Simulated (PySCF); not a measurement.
# AlCNCl2O (SMILES O=C=[N][Al]([Cl])[Cl]) at BP86/ANO-RCC-MB (sfX2C)

Aim: the vertical ionisation energy of AlCNCl2O at BP86/ANO-RCC-MB (sfX2C), from 2 runs. 

The calculation is run with PySCF 2.14.0.

**1. Starting point**

AlCNCl2O has 6 atoms, charge 0, and is taken as a singlet. SMILES: `O=C=[N][Al]([Cl])[Cl]`. The shape comes from GFN2-xTB, which is rough for such elements, and wasn't checked as a minimum.

Bond lengths: Al1–Cl2 2.015 Å, Al1–Cl3 2.016 Å, Al1–N4 1.794 Å, N4–C5 1.195 Å, C5–O6 1.154 Å. Angles: Cl2–Al1–Cl3 128.0°, Cl2–Al1–N4 116.1°, Cl3–Al1–N4 115.9°, Al1–N4–C5 179.1°, N4–C5–O6 179.9°.

**2. A single-point energy at BP86/ANO-RCC-MB (sfX2C)**

Input file mol.xyz:

```xyz
6
CAlCl2NO
Al     0.597610     1.032530    -0.003300
Cl     2.606740     0.886640     0.040100
Cl    -0.525530     2.705970    -0.034740
N     -0.305290    -0.517370    -0.012350
C     -0.899290    -1.553700    -0.000460
O     -1.474230    -2.554080     0.010740
```

Input file input.py:

```python
# AlCl2(NCO)
from pyscf import gto, dft

mol = gto.M(
    atom='mol.xyz',
    charge=0,
    max_memory=1860,
    basis='ano-rcc-mb',
    verbose=4,
)

mf = dft.RKS(mol, xc='bp86')
mf = mf.sfx2c1e()
mf.conv_tol = 1e-10
mf.grids.level = 4
mf.kernel()
if not mf.converged:
    mf = mf.newton().run(mf.mo_coeff, mf.mo_occ)

etot = mf.e_tot
print('E = %.10f Eh' % etot)
```

On the command line:

```
$ OMP_NUM_THREADS=1 python input.py
```

Output:

```text
PySCF version 2.14.0

[INPUT] num. atoms = 6
[INPUT] num. electrons = 68
[INPUT] charge = 0
[INPUT] spin (= nelec alpha-beta = 2S) = 0
[INPUT] symmetry False subgroup None
[INPUT] Mole.unit = angstrom
[INPUT] Symbol           X                Y                Z      unit          X                Y                Z       unit  Magmom
[INPUT]  1 Al     0.597610000000   1.032530000000  -0.003300000000 AA    1.129319229301   1.951198915397  -0.006236096211 Bohr   0.0
[INPUT]  2 Cl     2.606740000000   0.886640000000   0.040100000000 AA    4.926024677949   1.675506771084   0.075778017595 Bohr   0.0
[INPUT]  3 Cl    -0.525530000000   2.705970000000  -0.034740000000 AA   -0.993107770243   5.113542201289  -0.065649085567 Bohr   0.0
[INPUT]  4 N     -0.305290000000  -0.517370000000  -0.012350000000 AA   -0.576914488568  -0.977687605066  -0.023338117638 Bohr   0.0
[INPUT]  5 C     -0.899290000000  -1.553700000000  -0.000460000000 AA   -1.699411806560  -2.936067479737  -0.000869274017 Bohr   0.0
[INPUT]  6 O     -1.474230000000  -2.554080000000   0.010740000000 AA   -2.785890944618  -4.826511700229   0.020295658578 Bohr   0.0

nuclear repulsion = 356.627185261829
number of shells = 12
number of NR pGTOs = 282
number of NR cGTOs = 42
basis = ano-rcc-mb
ecp = {}

******** <class 'pyscf.x2c.sfx2c1e.sfX2C1eRKS'> ********
method = sfX2C1eRKS
initial guess = minao
damping factor = 0
level_shift factor = 0
DIIS = <class 'pyscf.scf.diis.CDIIS'>
diis_start_cycle = 1
diis_space = 8
diis_damp = 0
SCF conv_tol = 1e-10
SCF conv_tol_grad = None
SCF max_cycles = 50
direct_scf = True
direct_scf_tol = 1e-13
XC library pyscf.dft.libxc version 7.0.0
    S. Lehtola, C. Steigemann, M. J.T. Oliveira, and M. A.L. Marques.,  SoftwareX 7, 1–5 (2018)
XC functionals = bp86
    A. D. Becke.,  Phys. Rev. A 38, 3098 (1988)
    J. P. Perdew.,  Phys. Rev. B 33, 8822 (1986)
radial grids:
    Treutler-Ahlrichs [JCP 102, 346 (1995); DOI:10.1063/1.469408] (M4) radial grids

becke partition: Becke, JCP 88, 2547 (1988); DOI:10.1063/1.454033
pruning grids: <function nwchem_prune>
grids dens level: 4
symmetrized grids: False
atomic radii adjust function: <function treutler_atomic_radii_adjust>
small_rho_cutoff = 0

******** <class 'pyscf.x2c.sfx2c1e.SpinFreeX2CHelper'> ********
approx = 1e
xuncontract = 1
Set gradient conv threshold to 1e-05
Initial guess from minao.
tot grids = 170816
init E= -1335.57297795449
  HOMO = -0.340892005723857  LUMO = -0.071939981115595  gap/eV = 7.31856
cycle= 1 E= -1334.12419499008  delta_E= 1.45  |g|= 0.691  |ddm|= 3.85
  HOMO = -0.255869316322639  LUMO = -0.145976659727084  gap/eV = 2.99033
cycle= 2 E= -1333.57369188643  delta_E= 0.551  |g|= 1.62  |ddm|= 2.97
  HOMO = -0.312251541348358  LUMO = -0.142902411006971  gap/eV = 4.60822
cycle= 3 E= -1334.10427557819  delta_E= -0.531  |g|= 0.872  |ddm|= 2.34
  HOMO = -0.326640573086107  LUMO = -0.144904427208973  gap/eV = 4.94529
cycle= 4 E= -1334.29658170927  delta_E= -0.192  |g|= 0.169  |ddm|= 1.14
  HOMO = -0.320863427355687  LUMO = -0.141883754532452  gap/eV = 4.87028
cycle= 5 E= -1334.30469577296  delta_E= -0.00811  |g|= 0.0498  |ddm|= 0.268
  HOMO = -0.325660059679535  LUMO = -0.143529313247525  gap/eV = 4.95603
cycle= 6 E= -1334.30555628933  delta_E= -0.000861  |g|= 0.00478  |ddm|= 0.0859
  HOMO = -0.325511176555636  LUMO = -0.143561199005523  gap/eV = 4.95111
cycle= 7 E= -1334.30556283001  delta_E= -6.54e-06  |g|= 0.000771  |ddm|= 0.00717
  HOMO = -0.325715168364659  LUMO = -0.143525364853272  gap/eV = 4.95764
cycle= 8 E= -1334.30556322888  delta_E= -3.99e-07  |g|= 4.34e-05  |ddm|= 0.00264
  HOMO = -0.325708728891016  LUMO = -0.143526001670238  gap/eV = 4.95744
cycle= 9 E= -1334.30556322963  delta_E= -7.53e-10  |g|= 5.9e-06  |ddm|= 9.31e-05
  HOMO = -0.325709208120301  LUMO = -0.143526279817411  gap/eV = 4.95745
cycle= 10 E= -1334.30556322964  delta_E= -1e-11  |g|= 3.37e-06  |ddm|= 2.59e-05
  HOMO = -0.325709333563844  LUMO = -0.143526320277932  gap/eV = 4.95745
Extra cycle  E= -1334.30556322964  delta_E= 7.28e-12  |g|= 4.72e-06  |ddm|= 2.55e-05
converged SCF energy = -1334.30556322964
E = -1334.3055632296 Eh
```

Wall time 13 s (1 thread of Arm Neoverse V2, shared host); peak memory 0.3 GiB.

**3. The doublet cation at the same level**

Input file start.xyz:

```xyz
6

Al     0.597610     1.032530    -0.003300
Cl     2.606740     0.886640     0.040100
Cl    -0.525530     2.705970    -0.034740
N     -0.305290    -0.517370    -0.012350
C     -0.899290    -1.553700    -0.000460
O     -1.474230    -2.554080     0.010740
```

Input file job.py:

```python
from pyscf import gto, dft

mol = gto.M(
    atom='start.xyz',
    max_memory=1860,
    verbose=3,
    spin=1,
    basis='ano-rcc-mb',
    charge=1,
)

ks = dft.UKS(mol)
ks.xc = 'bp86'
ks = ks.x2c()
ks.grids.level = 4
ks.conv_tol = 1e-10
ks.kernel()
if not ks.converged:
    ks = ks.newton().run(ks.mo_coeff, ks.mo_occ)

e_final = ks.e_tot
print(f'total energy: {e_final:.8f} hartree')
```

On the command line:

```
$ OMP_NUM_THREADS=1 python job.py
```

Output:

```text
WARN: HOMO -0.340892005723856 >= LUMO -0.340892005723847

converged SCF energy = -1333.86007372099  <S^2> = 0.75225845  2S+1 = 2.0022572
total energy: -1333.86007372 hartree
```

It took 22 s on 1 thread of Arm Neoverse V2, shared host; peak memory 0.3 GiB.

**4. Results**

Level: BP86/ANO-RCC-MB (sfX2C).

```
                                          quantity           value
                    singlet AlCNCl2O: total energy  -1334.30556 Eh
                   singlet AlCNCl2O: dipole moment          1.89 D
                     singlet AlCNCl2O: HOMO energy        -8.86 eV
                     singlet AlCNCl2O: LUMO energy        -3.91 eV
                   singlet AlCNCl2O: HOMO–LUMO gap         4.96 eV
                      doublet cation: total energy  -1333.86007 Eh
doublet cation: HOMO energy (highest over α and β)       -15.58 eV
 doublet cation: LUMO energy (lowest over α and β)       -15.26 eV
                              doublet cation: ⟨S²⟩           0.752
vertical ionisation energy (to the doublet cation)       12.122 eV
```

Removing an electron at fixed nuclei costs 12.12 eV (280 kcal/mol). The negative HOMO energy of the first species, 8.86 eV, lies 3.26 eV below that difference. In a minimal basis such a difference can be off by several eV, whatever the method.
